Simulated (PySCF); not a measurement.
# HSiCl2SBu: NMR shifts at several levels of theory, part 1 of 2

How much do the NMR shifts of HSiCl2SBu (`CCCCS[SiH](Cl)Cl`) depend on the level of theory, and what does each level cost?

Programs: PySCF 2.14.0, with density-fitted response routines of our own. Each step states its level of theory. These are calculated values for one molecule in the gas phase, unless marked as measured. Atoms are numbered from 0 throughout.

**Experimental background.**

From U. Herzog, Habilitationsschrift, TU Bergakademie Freiberg, 2002/2003, for a solution: ²⁹Si shift of Si5 against TMS 2.4 ppm.

The runs below are set against these values where they give the same quantity.

### 1 Starting geometry

18 atoms, charge 0, multiplicity 1; geometry from: GFN2-xTB.

Bonds of the start (Å): C0–C1 1.52, C1–C2 1.53, C2–C3 1.52, C3–S4 1.83, S4–Si5 2.14, Si5–Cl6 2.01, Si5–Cl7 2.02, C0–H8 1.09, C0–H9 1.09, C0–H10 1.09, C1–H11 1.09, C1–H12 1.09, C2–H13 1.09, C2–H14 1.09, C3–H15 1.09, C3–H16 1.09, Si5–H17 1.45.

### 2 Relaxing the molecule at PBE0-D3(BJ)/def2-SVP

Job settings and geometry (Å):

```
{"job": {"xc": "PBE0", "basis": "def2-SVP", "d3": "d3bj", "grid": 1, "kind": "geom"}, "charge": 0, "multiplicity": 1}
C     -2.505809     0.796223    -0.662432
C     -1.460951     0.019464     0.128150
C     -0.428105    -0.630677    -0.788564
C      0.638366    -1.392434    -0.020810
S      1.645247    -0.328144     1.083524
Si     2.818803     0.804419    -0.304255
Cl     4.437942     1.474022     0.673021
Cl     3.355911    -0.352072    -1.871238
H     -3.027736     0.139362    -1.355109
H     -2.037768     1.593387    -1.235888
H     -3.238262     1.239913     0.007268
H     -1.951678    -0.756593     0.719146
H     -0.952193     0.690659     0.822851
H      0.045365     0.134250    -1.408924
H     -0.927128    -1.337444    -1.457526
H      0.186513    -2.122232     0.649566
H      1.323751    -1.902017    -0.695889
H      2.068973     1.936230    -0.824068
```

The log of the run:

```text
step   0  E = -1765.30938615  max force = 0.022397
step   1  E = -1765.31299617  max force = 0.011253
step   2  E = -1765.31348594  max force = 0.004857
step   3  E = -1765.31360411  max force = 0.001545
step   4  E = -1765.31361870  max force = 0.001957
step   5  E = -1765.31359710  max force = 0.000885
step   6  E = -1765.31359623  max force = 0.000602
step   7  E = -1765.31360262  max force = 0.000572
step   8  E = -1765.31360324  max force = 0.000664
step   9  E = -1765.31360315  max force = 0.000461
step  10  E = -1765.31360374  max force = 0.000219
optimisation converged
```

Run time: 5.4 min. Hardware: 1 thread, shared host.

Step by step:

```csv
step,energy from step 0 (eV),largest force component (eV/Å)
0,0.0000,1.1517
1,-0.0982,0.5787
2,-0.1116,0.2498
3,-0.1148,0.0794
4,-0.1152,0.1006
5,-0.1146,0.0455
6,-0.1146,0.0310
7,-0.1147,0.0294
8,-0.1148,0.0341
9,-0.1148,0.0237
10,-0.1148,0.0113
```

Close pairs (by a distance rule), those that changed most:

```csv
bond,before (Å),after (Å),change (Å)
Si5–Cl7,2.020,2.066,+0.046
Si5–Cl6,2.006,2.051,+0.045
S4–Si5,2.141,2.113,-0.029
Si5–H17,1.454,1.482,+0.028
C0–H9,1.088,1.102,+0.014
C0–H8,1.088,1.102,+0.014
C0–H10,1.087,1.100,+0.013
C2–H13,1.093,1.105,+0.013
```

The end geometry stands in the next job.

```csv
at the end point,value
point group (found at 0.08 Å tolerance),C1
"rotational constants (GHz, main isotopes)","1.387, 0.535, 0.494"
dipole moment (D),2.59
```

### 3 NMR shieldings: BLYP/pcSseg-1

Job settings and geometry (Å):

```
{"job": {"kind": "nmr", "xc": "BLYP", "basis": "pcSseg-1", "pop": false}, "charge": 0, "multiplicity": 1}
C     -1.667159     1.012129     0.068501
C     -0.593333     0.240233     0.816773
C      0.314898    -0.557081    -0.106749
C      1.433114    -1.318038     0.585413
S      2.574283    -0.306746     1.614201
Si     3.257316     1.091498     0.185264
Cl     4.875068     2.015292     1.044260
Cl     3.808203     0.133057    -1.560503
H     -2.310246     0.340666    -0.522936
H     -1.220751     1.738550    -0.629744
H     -2.316123     1.571779     0.758349
H     -1.059232    -0.447046     1.544855
H      0.021823     0.933557     1.414547
H      0.742937     0.107468    -0.879405
H     -0.283220    -1.297354    -0.667819
H      1.027998    -2.048951     1.302308
H      2.046446    -1.869202    -0.141920
H      2.285116     2.141107    -0.201844
```

Method: GIAO BLYP/pcSseg-1 NMR shielding, non-relativistic, gas phase.

The log of the run:

```text
coarse grid: 17040 points
cycle   1  E = -1766.2933051087  dE =  4.998e-01  |g| = 6.509e-01  |ddm| = 3.868e+00
cycle   2  E = -1766.0996255510  dE =  1.937e-01  |g| = 1.073e+00  |ddm| = 1.838e+00
cycle   3  E = -1766.4084573069  dE = -3.088e-01  |g| = 1.089e-01  |ddm| = 1.265e+00
cycle   4  E = -1766.4115370575  dE = -3.080e-03  |g| = 4.906e-02  |ddm| = 2.195e-01
cycle   5  E = -1766.4121604894  dE = -6.234e-04  |g| = 1.531e-02  |ddm| = 6.510e-02
cycle   6  E = -1766.4122139913  dE = -5.350e-05  |g| = 3.771e-03  |ddm| = 1.470e-02
cycle   7  E = -1766.4122170653  dE = -3.074e-06  |g| = 1.367e-03  |ddm| = 4.681e-03
final grid: 145720 points
cycle   8  E = -1766.4717780888  dE = -3.227e-05  |g| = 1.199e-02  |ddm| = 3.331e-02
cycle   9  E = -1766.4717036078  dE =  7.448e-05  |g| = 2.055e-02  |ddm| = 2.970e-02
cycle  10  E = -1766.4718147466  dE = -1.111e-04  |g| = 1.607e-03  |ddm| = 2.049e-02
cycle  11  E = -1766.4718154135  dE = -6.669e-07  |g| = 5.007e-04  |ddm| = 2.481e-03
cycle  12  E = -1766.4718154728  dE = -5.927e-08  |g| = 1.092e-04  |ddm| = 5.172e-04
cycle  13  E = -1766.4718154757  dE = -2.901e-09  |g| = 3.370e-05  |ddm| = 1.498e-04
cycle  14  E = -1766.4718154760  dE = -2.769e-10  |g| = 9.813e-06  |ddm| = 4.814e-05
converged SCF energy = -1766.4718154760

GIAO shielding tensors (ppm)
atom      isotropic    diamagn.    paramagn.     s11        s22        s33       span
  0 C      158.602     245.547     -86.945    146.680    151.414    177.712     31.032
  1 C      149.627     248.120     -98.494    136.163    154.830    157.887     21.723
  2 C      137.399     250.197    -112.798    121.722    138.114    152.360     30.639
  3 C      135.027     248.694    -113.667    113.027    136.947    155.106     42.080
  4 S      523.061    1057.498    -534.437    419.732    468.636    680.814    261.082
  5 Si     293.238     875.119    -581.881    243.156    298.135    338.424     95.268
  6 Cl     835.368    1144.933    -309.565    707.325    831.949    966.829    259.504
  7 Cl     808.566    1148.256    -339.690    699.963    776.764    948.971    249.008
  8 H       30.439      30.382       0.058     26.523     28.315     36.479      9.955
  9 H       30.560      30.982      -0.422     26.284     29.794     35.603      9.319
 10 H       30.070      28.453       1.617     25.831     27.381     36.999     11.168
 11 H       30.332      31.955      -1.623     25.390     30.070     35.537     10.147
 12 H       29.321      32.543      -3.222     23.804     30.157     34.002     10.198
 13 H       30.041      35.561      -5.520     24.923     31.300     33.901      8.978
 14 H       29.846      33.308      -3.461     25.168     29.135     35.236     10.067
 15 H       28.907      30.498      -1.591     23.310     27.612     35.798     12.488
 16 H       28.018      30.695      -2.677     23.233     27.817     33.003      9.770
 17 H       24.843      29.705      -4.862     20.993     23.802     29.736      8.743
```

Run time: 79 s. Hardware: 1 thread, shared host.

Shifts follow as δ = σ(reference) − σ, with reference shieldings (ppm) from runs at the same level and on the same kind of geometry: ¹H TMS 31.36, ¹³C TMS 175.3, ²⁹Si TMS 323.5, ³³S CS2 482, ³⁵Cl HCl 921. The references are single molecules in the gas phase. Atoms listed in one row are averaged.

```csv
atoms,environment,σ (ppm),δ (ppm),measured
C3,sp3 CH2 bonded to S,135.0,40.3,–
C2,sp3 CH2,137.4,37.9,–
C1,sp3 CH2,149.6,25.7,–
C0,methyl carbon,158.6,16.7,–
H17,"hydrogen on a silicon bonded to 2 Cl, S",24.84,6.52,–
"H15, H16",hydrogen on an sp3 CH2 bonded to S,28.46,2.90,–
"H11, H12",hydrogen on an sp3 CH2,29.83,1.53,–
"H13, H14",hydrogen on an sp3 CH2,29.94,1.42,–
"H8, H9, H10",hydrogen on a methyl carbon,30.36,1.00,–
S4,"sulfur bonded to C, Si",523,-41,–
Si5,"silicon bonded to 2 Cl, S, H",293.2,30.2,2.4
"Cl6, Cl7",chlorine bonded to Si,822,99,–
```

Measured data from: solution; U. Herzog, Habilitationsschrift, TU Bergakademie Freiberg, 2002/2003, against TMS.

### 4 Nuclear shieldings: WP04/pcSseg-1

Settings changed since step 3:

```diff
@@ -1,2 +1,2 @@
-{"job": {"kind": "nmr", "xc": "BLYP", "basis": "pcSseg-1", "pop": false}, "charge": 0, "multiplicity": 1}
+{"job": {"kind": "nmr", "xc": "WP04", "basis": "pcSseg-1", "pop": false}, "charge": 0, "multiplicity": 1}
 C     -1.667159     1.012129     0.068501
```

Method: GIAO WP04/pcSseg-1 NMR shielding, non-relativistic, gas phase.

The log of the run:

```text
coarse grid: 17040 points
cycle   1  E = -1786.0418392176  dE =  5.172e-01  |g| = 8.161e-01  |ddm| = 3.888e+00
cycle   2  E = -1785.9382298208  dE =  1.036e-01  |g| = 1.014e+00  |ddm| = 1.861e+00
cycle   3  E = -1786.1951718434  dE = -2.569e-01  |g| = 1.303e-01  |ddm| = 1.173e+00
cycle   4  E = -1786.1995791019  dE = -4.407e-03  |g| = 3.443e-02  |ddm| = 1.997e-01
cycle   5  E = -1786.1998838433  dE = -3.047e-04  |g| = 1.291e-02  |ddm| = 4.742e-02
cycle   6  E = -1786.1999223115  dE = -3.847e-05  |g| = 3.039e-03  |ddm| = 1.165e-02
cycle   7  E = -1786.1999244890  dE = -2.177e-06  |g| = 7.990e-04  |ddm| = 3.206e-03
final grid: 145720 points
cycle   8  E = -1786.2564138973  dE = -5.863e-05  |g| = 9.735e-03  |ddm| = 3.369e-02
cycle   9  E = -1786.2563907403  dE =  2.316e-05  |g| = 1.347e-02  |ddm| = 1.952e-02
cycle  10  E = -1786.2564382194  dE = -4.748e-05  |g| = 1.085e-03  |ddm| = 1.229e-02
cycle  11  E = -1786.2564384970  dE = -2.777e-07  |g| = 4.232e-04  |ddm| = 1.642e-03
cycle  12  E = -1786.2564385400  dE = -4.294e-08  |g| = 8.014e-05  |ddm| = 3.944e-04
cycle  13  E = -1786.2564385415  dE = -1.486e-09  |g| = 2.620e-05  |ddm| = 1.040e-04
cycle  14  E = -1786.2564385416  dE = -1.596e-10  |g| = 8.632e-06  |ddm| = 3.573e-05
converged SCF energy = -1786.2564385416

GIAO shielding tensors (ppm)
atom      isotropic    diamagn.    paramagn.     s11        s22        s33       span
  0 C      155.288     247.985     -92.697    144.752    148.894    172.216     27.464
  1 C      147.706     251.057    -103.351    135.496    150.583    157.037     21.541
  2 C      137.045     253.522    -116.477    122.708    137.001    151.426     28.718
  3 C      132.948     251.089    -118.141    110.683    135.499    152.662     41.979
  4 S      527.318    1060.974    -533.655    425.697    461.410    694.847    269.150
  5 Si     310.422     877.258    -566.836    268.522    309.591    353.153     84.631
  6 Cl     861.557    1148.411    -286.855    739.380    842.993   1002.298    262.918
  7 Cl     842.513    1152.068    -309.555    739.576    795.919    992.044    252.469
  8 H       30.677      31.067      -0.391     26.671     28.599     36.761     10.090
  9 H       30.788      31.902      -1.115     26.455     30.055     35.853      9.398
 10 H       30.378      28.694       1.684     26.199     27.592     37.343     11.144
 11 H       30.576      32.772      -2.196     25.665     30.209     35.853     10.188
 12 H       29.802      33.779      -3.977     24.338     30.751     34.317      9.979
 13 H       30.458      37.372      -6.915     25.327     31.825     34.222      8.895
 14 H       30.142      34.465      -4.323     25.329     29.349     35.749     10.419
 15 H       29.265      30.921      -1.656     23.747     27.816     36.233     12.486
 16 H       28.500      30.987      -2.486     23.750     28.142     33.609      9.860
 17 H       25.939      30.666      -4.728     22.109     24.882     30.825      8.716
```

Wall time 68 s (1 thread, shared host).

In short: δ C3 39.5, C2 35.4, C1 24.7, C0 17.2, H17 5.63, H15 2.68 ppm (means over like atoms).

### 5 Nuclear shieldings: KT2/pcSseg-1

Settings changed since step 4:

```diff
@@ -1,2 +1,2 @@
-{"job": {"kind": "nmr", "xc": "WP04", "basis": "pcSseg-1", "pop": false}, "charge": 0, "multiplicity": 1}
+{"job": {"kind": "nmr", "xc": "KT2", "basis": "pcSseg-1", "pop": false}, "charge": 0, "multiplicity": 1}
 C     -1.667159     1.012129     0.068501
```

Method: GIAO KT2/pcSseg-1 NMR shielding, non-relativistic, gas phase.

The log of the run:

```text
coarse grid: 17040 points
cycle   1  E = -1781.6383787307  dE =  5.448e-01  |g| = 6.007e-01  |ddm| = 3.825e+00
cycle   2  E = -1781.5180161244  dE =  1.204e-01  |g| = 8.902e-01  |ddm| = 1.641e+00
cycle   3  E = -1781.7293973571  dE = -2.114e-01  |g| = 1.201e-01  |ddm| = 1.117e+00
cycle   4  E = -1781.7333057195  dE = -3.908e-03  |g| = 3.611e-02  |ddm| = 2.100e-01
cycle   5  E = -1781.7336673839  dE = -3.617e-04  |g| = 1.117e-02  |ddm| = 5.221e-02
cycle   6  E = -1781.7336963176  dE = -2.893e-05  |g| = 3.123e-03  |ddm| = 1.227e-02
cycle   7  E = -1781.7336988194  dE = -2.502e-06  |g| = 8.196e-04  |ddm| = 4.106e-03
final grid: 145720 points
cycle   8  E = -1781.8033483444  dE = -2.717e-04  |g| = 2.565e-02  |ddm| = 5.186e-02
cycle   9  E = -1781.8032249277  dE =  1.234e-04  |g| = 2.891e-02  |ddm| = 4.894e-02
cycle  10  E = -1781.8034138390  dE = -1.889e-04  |g| = 8.453e-03  |ddm| = 3.995e-02
cycle  11  E = -1781.8034330757  dE = -1.924e-05  |g| = 1.591e-03  |ddm| = 1.021e-02
cycle  12  E = -1781.8034337432  dE = -6.675e-07  |g| = 2.689e-04  |ddm| = 1.875e-03
cycle  13  E = -1781.8034337604  dE = -1.718e-08  |g| = 6.750e-05  |ddm| = 3.717e-04
cycle  14  E = -1781.8034337616  dE = -1.190e-09  |g| = 2.060e-05  |ddm| = 1.013e-04
cycle  15  E = -1781.8034337617  dE = -1.146e-10  |g| = 6.841e-06  |ddm| = 3.448e-05
converged SCF energy = -1781.8034337617

GIAO shielding tensors (ppm)
atom      isotropic    diamagn.    paramagn.     s11        s22        s33       span
  0 C      167.293     247.449     -80.156    155.637    160.585    185.657     30.020
  1 C      158.943     250.016     -91.073    145.508    164.635    166.686     21.178
  2 C      146.380     251.822    -105.442    131.411    147.555    160.173     28.762
  3 C      144.709     250.373    -105.664    122.812    147.400    163.914     41.103
  4 S      567.333    1059.048    -491.715    468.625    520.996    712.380    243.755
  5 Si     332.944     877.138    -544.194    285.559    339.480    373.793     88.234
  6 Cl     851.009    1146.667    -295.658    726.928    854.490    971.609    244.682
  7 Cl     823.445    1149.843    -326.398    722.194    798.670    949.471    227.277
  8 H       30.276      30.202       0.074     26.132     28.052     36.645     10.513
  9 H       30.419      30.738      -0.319     25.920     29.544     35.794      9.874
 10 H       29.870      28.312       1.558     25.403     27.057     37.150     11.748
 11 H       30.176      31.938      -1.761     25.028     29.766     35.736     10.708
 12 H       29.148      32.395      -3.247     23.449     30.030     33.966     10.517
 13 H       29.888      35.236      -5.349     24.615     31.190     33.858      9.242
 14 H       29.642      33.160      -3.518     24.775     28.806     35.346     10.571
 15 H       28.638      30.367      -1.729     22.850     27.243     35.821     12.971
 16 H       27.750      30.640      -2.890     22.768     27.463     33.019     10.251
 17 H       24.548      29.201      -4.653     20.626     23.530     29.488      8.861
```

Wall time 83 s (1 thread, shared host).

In short: δ C3 38.5, C2 36.8, C1 24.3, C0 15.9, H17 6.63, H15 2.99 ppm (means over like atoms).

(Continued in part 2 of 2.)
